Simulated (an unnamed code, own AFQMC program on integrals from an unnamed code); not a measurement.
# The zinc atom (singlet): quantum Monte Carlo beside coupled cluster, def2-SVP

Aim: compute the zinc atom (singlet) with auxiliary-field quantum Monte Carlo on the same integrals as coupled cluster, and set the energies side by side.

Program: unnamed code, Gaussian basis, and an in-house AFQMC program on its integrals; all values are calculated. Level of theory: def2-SVP, frozen cores. These are calculated values, not measurements.

Plan: PBE (unrestricted); r2SCAN (unrestricted); PBE0 (unrestricted); B3LYP (unrestricted); CCSD(T) on RHF; wB97M-V (unrestricted); CCSDT(Q) on RHF; B2PLYP (unrestricted); CCSDTQ on RHF; Phaseless AFQMC, CISD trial on RHF; Phaseless AFQMC, single-determinant trial on RHF; Free-projection AFQMC, CISD trial on RHF; UHF.

## Step 1: The atom

A free atom, in its lowest state of this spin that the program finds.

1 atom, charge 0, spin multiplicity 1.

## Step 2: PBE (unrestricted)

Contents of in.yaml:

```yaml
crystal:
  periodic: [false, false, false]
  atoms:
    - {symbol: Zn, position_ang: [0.000000, 0.000000, 0.000000]}
basis:
  gaussian: {orbitals: def2-SVP}
magnetization: {spin_polarized: true, initial_magnetization: 0}
hamiltonian: {xc: {name: PBE}}
output: {orbitals: {seedname: orbitals}}
```

Launch:

```sh
$ dft run in.yaml --threads 1 --pin off --events-out ev --progress --plain --max-ram 8192MiB --backend cpu
```

Log:

```text
Functional definition: PBE
  name "PBE"
  cite "Perdew, Burke & Ernzerhof, Phys. Rev. Lett. 77, 3865 (1996) doi:10.1103/PhysRevLett.77.3865"
  parent pbe
  parameter kappa = 0.804
  parameter beta = 0.06672455060314922
  exchange = pbe_x(kappa = kappa, mu = beta*pi^2/3)
  correlation = pbe_c(beta = beta)
358 factors; their error is unknown
mean field evaluation 1: about -48404.7868 eV, gradient 1.2e1 eV
mean field evaluation 2: about -48404.3530 eV, gradient 1.8e1 eV
mean field evaluation 4: about -48405.1058 eV, gradient 3.8e-2 eV
mean field evaluation 8: about -48405.0844 eV, gradient 3.4e-5 eV
mean field -48405.08441838 eV, -1778.8540422307 hartree, gradient 3.2e-5 eV, S^2 0.000000; 0 other end points of the search recorded, 0 dependent functions left out
reference -48405.08444562 eV, -1778.8540432318 hartree; 15, 15 occupied and 16, 16 virtual orbitals, 358 factors
Total energy: -48405.08444562 eV, -1778.8540432318 hartree
```

Run time: 0.52 s. Hardware: 1 thread of AMD EPYC 7R13 (Zen 3), shared host; peak memory 1.5 GiB.

From the report: ⟨S²⟩ of the determinant 0.000 (pure singlet: 0.00).

## Step 3: r2SCAN (unrestricted)

Edit in.yaml of step 2 so:

```diff
@@ -7,3 +7,2 @@
 magnetization: {spin_polarized: true, initial_magnetization: 0}
-hamiltonian: {xc: {name: PBE}}
-output: {orbitals: {seedname: orbitals}}
+hamiltonian: {xc: {name: r2SCAN}}
```

Same command.

Log:

```text
Functional definition: r2SCAN
  name "r2SCAN"
  cite "Furness, Kaplan, Ning, Perdew & Sun, J. Phys. Chem. Lett. 11, 8208 (2020) doi:10.1021/acs.jpclett.0c02405"
  cite "Furness, Kaplan, Ning, Perdew & Sun, J. Phys. Chem. Lett. 11, 9248 (2020) doi:10.1021/acs.jpclett.0c03077"
  parent r2scan
  parameter k0 = 0.174
  parameter k1 = 0.065
  parameter a1 = 4.9479
  exchange = r2scan_x(k0 = k0, k1 = k1, a1 = a1)
  correlation = r2scan_c
358 factors; their error is unknown
mean field evaluation 1: about -48411.8053 eV, gradient 7.9e0 eV
mean field evaluation 2: about -48411.6615 eV, gradient 1.1e1 eV
mean field evaluation 4: about -48411.9374 eV, gradient 8.0e-2 eV
mean field evaluation 8: about -48411.9130 eV, gradient 2.7e-5 eV
mean field -48411.91295399 eV, -1779.1049862860 hartree, gradient 2.2e-5 eV, S^2 0.000000; 0 other end points of the search recorded, 0 dependent functions left out
reference -48411.91297347 eV, -1779.1049870017 hartree; 15, 15 occupied and 16, 16 virtual orbitals, 358 factors
Total energy: -48411.91297347 eV, -1779.1049870017 hartree
```

It took 0.94 s on 1 thread of AMD EPYC 7R13 (Zen 3), shared host; peak memory 1.5 GiB.

From the report: ⟨S²⟩ of the determinant 0.000 (pure singlet: 0.00).

## Step 4: PBE0 (unrestricted)

Edit in.yaml of step 3 so:

```diff
@@ -7,2 +7,3 @@
 magnetization: {spin_polarized: true, initial_magnetization: 0}
-hamiltonian: {xc: {name: r2SCAN}}
+hamiltonian: {xc: {name: PBE0}}
+output: {orbitals: {seedname: orbitals}}
```

Launched as before.

Log:

```text
Functional definition: PBE0
  name "PBE0"
  cite "Adamo & Barone, J. Chem. Phys. 110, 6158 (1999) doi:10.1063/1.478522"
  cite "Perdew, Burke & Ernzerhof, Phys. Rev. Lett. 77, 3865 (1996) doi:10.1103/PhysRevLett.77.3865"
  parent pbe
  parameter a = 0.25
  parameter kappa = 0.804
  parameter beta = 0.06672455060314922
  exchange = (1 - a)*pbe_x(kappa = kappa, mu = beta*pi^2/3) + a*exact_x
  correlation = pbe_c(beta = beta)
237 factors; integrals over basis functions are off by at most 1.1e-4 eV
mean field evaluation 1: about -48405.7213 eV, gradient 6.7e0 eV
mean field evaluation 2: about -48405.6617 eV, gradient 8.4e0 eV
mean field evaluation 4: about -48405.8148 eV, gradient 4.4e-2 eV
mean field evaluation 8: about -48405.8146 eV, gradient 1.9e-4 eV
mean field -48405.81458275 eV, -1778.8808752765 hartree, gradient 3.3e-6 eV, S^2 0.000000; 0 other end points of the search recorded, 0 dependent functions left out
reference -48405.81460321 eV, -1778.8808760285 hartree; 15, 15 occupied and 16, 16 virtual orbitals, 237 factors
Total energy: -48405.81460321 eV, -1778.8808760285 hartree
```

It took 0.66 s on 1 thread of AMD EPYC 7R13 (Zen 3), shared host; peak memory 1.5 GiB.

From the report: ⟨S²⟩ of the determinant 0.000 (pure singlet: 0.00).

## Step 5: B3LYP (unrestricted)

Edit in.yaml of step 4 so:

```diff
@@ -7,3 +7,2 @@
 magnetization: {spin_polarized: true, initial_magnetization: 0}
-hamiltonian: {xc: {name: PBE0}}
-output: {orbitals: {seedname: orbitals}}
+hamiltonian: {xc: {name: B3LYP}}
```

Launched as before.

Log, shortened:

```text
Functional definition: B3LYP
  name "B3LYP"
  cite "Stephens, Devlin, Chabalowski & Frisch, J. Phys. Chem. 98, 11623 (1994) doi:10.1021/j100096a001"
  cite "Becke, Phys. Rev. A 38, 3098 (1988) doi:10.1103/PhysRevA.38.3098"
  cite "Lee, Yang & Parr, Phys. Rev. B 37, 785 (1988) doi:10.1103/PhysRevB.37.785"
  cite "Vosko, Wilk & Nusair, Can. J. Phys. 58, 1200 (1980) doi:10.1139/p80-159"
[...]
237 factors; integrals over basis functions are off by at most 1.1e-4 eV
[...]
mean field -48414.10139517 eV, -1779.1854100161 hartree, gradient 2.4e-5 eV, S^2 0.000000; 0 other end points of the search recorded, 0 dependent functions left out
reference -48414.10154617 eV, -1779.1854155652 hartree; 15, 15 occupied and 16, 16 virtual orbitals, 237 factors
Total energy: -48414.10154617 eV, -1779.1854155652 hartree
```

It took 0.64 s on 1 thread of AMD EPYC 7R13 (Zen 3), shared host; peak memory 1.5 GiB.

From the report: ⟨S²⟩ of the determinant 0.000 (pure singlet: 0.00).

## Step 6: CCSD(T) on RHF

Contents of in.yaml:

```yaml
crystal:
  periodic: [false, false, false]
  atoms:
    - {symbol: Zn, position_ang: [0.000000, 0.000000, 0.000000]}
basis:
  gaussian: {orbitals: def2-SVP}
magnetization: {spin_polarized: false}
correlation: {method: ccsd_t, electrons: outside_noble_gas, hamiltonian_folder: ham}
```

Launch:

```sh
$ dft run in.yaml --threads 1 --pin off --events-out ev --progress --plain --max-ram 24576MiB --backend cuda --devices 0, --max-vram 18GiB
```

Log, shortened:

```text
Functional definition: HF
  name "HF"
  cite "Fock, Z. Phys. 61, 126 (1930) doi:10.1007/BF01340294"
  parent pbe
[...]
237 factors; integrals over basis functions are off by at most 1.1e-4 eV
[...]
mean field -48369.91203360 eV, -1777.5614809310 hartree, gradient 3.1e-7 eV, S^2 0.000000; 0 other end points of the search recorded, 0 dependent functions left out
9 core orbitals not correlated: weight in the atoms' cores, before any rotation towards them, 1.000 or more for the frozen orbitals, at most 0.000 for the correlated occupied ones
reference -48369.91203360 eV, -1777.5614809310 hartree; 6, 6 occupied and 16, 16 virtual orbitals, 237 factors
second order -7.81675719 eV of doubles, -0.00000000 eV of singles
cycle   1  -7.21509218 eV  change    6.0e-1 eV  update   7.6e-2
[...]
cycle   7  -7.51600455 eV  change    6.9e-6 eV  update   2.9e-6
perturbative correction -0.21233081 eV, -0.0078030132 hartree
Total energy: -48377.64036896 eV, -1777.8454920169 hartree
```

Wall time 3.5 s (1 × NVIDIA H100 80GB HBM3 with 1 thread of AMD EPYC 7R13 (Zen 3), shared host); peak host memory 1.5 GiB.

From the report: correlation -7.7283 eV; T1 0.011; largest double amplitude 0.12.

This run also writes the integrals to the folder ham.

## Step 7: wB97M-V (unrestricted)

Contents of in.yaml:

```yaml
crystal:
  periodic: [false, false, false]
  atoms:
    - {symbol: Zn, position_ang: [0.000000, 0.000000, 0.000000]}
basis:
  gaussian: {orbitals: def2-SVP}
magnetization: {spin_polarized: true, initial_magnetization: 0}
hamiltonian: {xc: {name: wB97M-V}}
output: {orbitals: {seedname: orbitals}}
```

Launch:

```sh
$ dft run in.yaml --threads 1 --pin off --events-out ev --progress --plain --max-ram 8192MiB --backend cpu
```

Log, shortened:

```text
Functional definition: wB97M-V
  name "wB97M-V"
  cite "Mardirossian & Head-Gordon, J. Chem. Phys. 144, 214110 (2016) doi:10.1063/1.4952647"
  cite "Becke, J. Chem. Phys. 107, 8554 (1997) doi:10.1063/1.475007"
  cite "Vydrov & Van Voorhis, J. Chem. Phys. 133, 244103 (2010) doi:10.1063/1.3521275"
  # Of w^i u^j: cxij and so on, Table III.
[...]
  gx(w, u) = 1 - cx + cx01*u + cx10*w
  gss(w, u) = css00 + css04*u^4 + css10*w + css20*w^2 + css43*w^4*u^3
  gos(w, u) = cos00 + cos10*w + (cos20 + cos21*u)*w^2 + (cos60 + cos61*u)*w^6
[...]
      + integral(e_c_pw_mod_opposite_spin*gos(b97_w_opposite, b97_u_opposite)) + vv10(b, c)
237 factors; integrals over basis functions are off by at most 1.1e-4 eV
44 factors; integrals over basis functions are off by at most 2.8e-4 eV
[...]
mean field -48410.01485115 eV, -1779.0352322930 hartree, gradient 6.8e-5 eV, S^2 0.000000; 0 other end points of the search recorded, 0 dependent functions left out
reference -48410.01488308 eV, -1779.0352334664 hartree; 15, 15 occupied and 16, 16 virtual orbitals, 237 factors
Total energy: -48410.01488308 eV, -1779.0352334664 hartree
```

Wall time 2.4 s (1 thread of AMD EPYC 7R13 (Zen 3), shared host); peak memory 1.5 GiB.

From the report: ⟨S²⟩ of the determinant 0.000 (pure singlet: 0.00).

## Step 8: CCSDT(Q) on RHF

Contents of in.yaml:

```yaml
crystal:
  periodic: [false, false, false]
  atoms:
    - {symbol: Zn, position_ang: [0.000000, 0.000000, 0.000000]}
basis:
  gaussian: {orbitals: def2-SVP}
magnetization: {spin_polarized: false}
correlation: {method: ccsdt_q, electrons: outside_noble_gas}
```

Launch:

```sh
$ dft run in.yaml --threads 1 --pin off --events-out ev --progress --plain --max-ram 24576MiB --backend cuda --devices 0, --max-vram 18GiB
```

Log, shortened:

```text
Functional definition: HF
  name "HF"
  cite "Fock, Z. Phys. 61, 126 (1930) doi:10.1007/BF01340294"
  parent pbe
[...]
327 factors; integrals over basis functions are off by at most 3.9e-8 eV
[...]
mean field -48369.91203330 eV, -1777.5614809198 hartree, gradient 3.1e-7 eV, S^2 0.000000; 0 other end points of the search recorded, 0 dependent functions left out
9 core orbitals not correlated: weight in the atoms' cores, before any rotation towards them, 1.000 or more for the frozen orbitals, at most 0.000 for the correlated occupied ones
reference -48369.91203330 eV, -1777.5614809198 hartree; 6, 6 occupied and 16, 16 virtual orbitals, 327 factors
second order -7.81679314 eV of doubles, -0.00000000 eV of singles
cycle   1  -7.21511807 eV  change    6.0e-1 eV  update   8.3e-2
[...]
cycle  12  -7.71395511 eV  change    3.6e-7 eV  update   1.1e-7
perturbative correction 0.02924694 eV, 0.0010748051 hartree
Total energy: -48377.59674147 eV, -1777.8438887363 hartree
```

Wall time 2.1 s (1 × NVIDIA H100 80GB HBM3 with 1 thread of AMD EPYC 7R13 (Zen 3), shared host); peak host memory 1.5 GiB.

From the report: correlation -7.6847 eV; T1 0.012; largest double amplitude 0.13.

## Step 9: B2PLYP (unrestricted)

Contents of in.yaml:

```yaml
crystal:
  periodic: [false, false, false]
  atoms:
    - {symbol: Zn, position_ang: [0.000000, 0.000000, 0.000000]}
basis:
  gaussian: {orbitals: def2-SVP}
magnetization: {spin_polarized: true, initial_magnetization: 0}
hamiltonian: {xc: {name: B2PLYP}}
correlation: {electrons: outside_noble_gas}
```

Launch:

```sh
$ dft run in.yaml --threads 1 --pin off --events-out ev --progress --plain --max-ram 8192MiB --backend cpu
```

Log, shortened:

```text
Functional definition: B2PLYP
  name "B2PLYP"
  cite "Grimme, J. Chem. Phys. 124, 034108 (2006) doi:10.1063/1.2148954"
  cite "Becke, Phys. Rev. A 38, 3098 (1988) doi:10.1103/PhysRevA.38.3098"
  cite "Lee, Yang & Parr, Phys. Rev. B 37, 785 (1988) doi:10.1103/PhysRevB.37.785"
[...]
237 factors; integrals over basis functions are off by at most 1.1e-4 eV
[...]
mean field -48401.11241678 eV, -1778.7080738645 hartree, gradient 9.3e-7 eV, S^2 0.000000; 0 other end points of the search recorded, 0 dependent functions left out
9 core orbitals not correlated: weight in the atoms' cores, before any rotation towards them, 1.000 or more for the frozen orbitals, at most 0.000 for the correlated occupied ones
reference -48401.11251266 eV, -1778.7080773880 hartree; 6, 6 occupied and 16, 16 virtual orbitals, 237 factors
second order -9.13009225 eV of doubles, -0.00000000 eV of singles
Total energy: -48403.57763757 eV, -1778.7986690575 hartree
```

It took 0.82 s on 1 thread of AMD EPYC 7R13 (Zen 3), shared host; peak memory 1.5 GiB.

From the report: ⟨S²⟩ of the determinant 0.000 (pure singlet: 0.00).

[end of part 1 of 2]
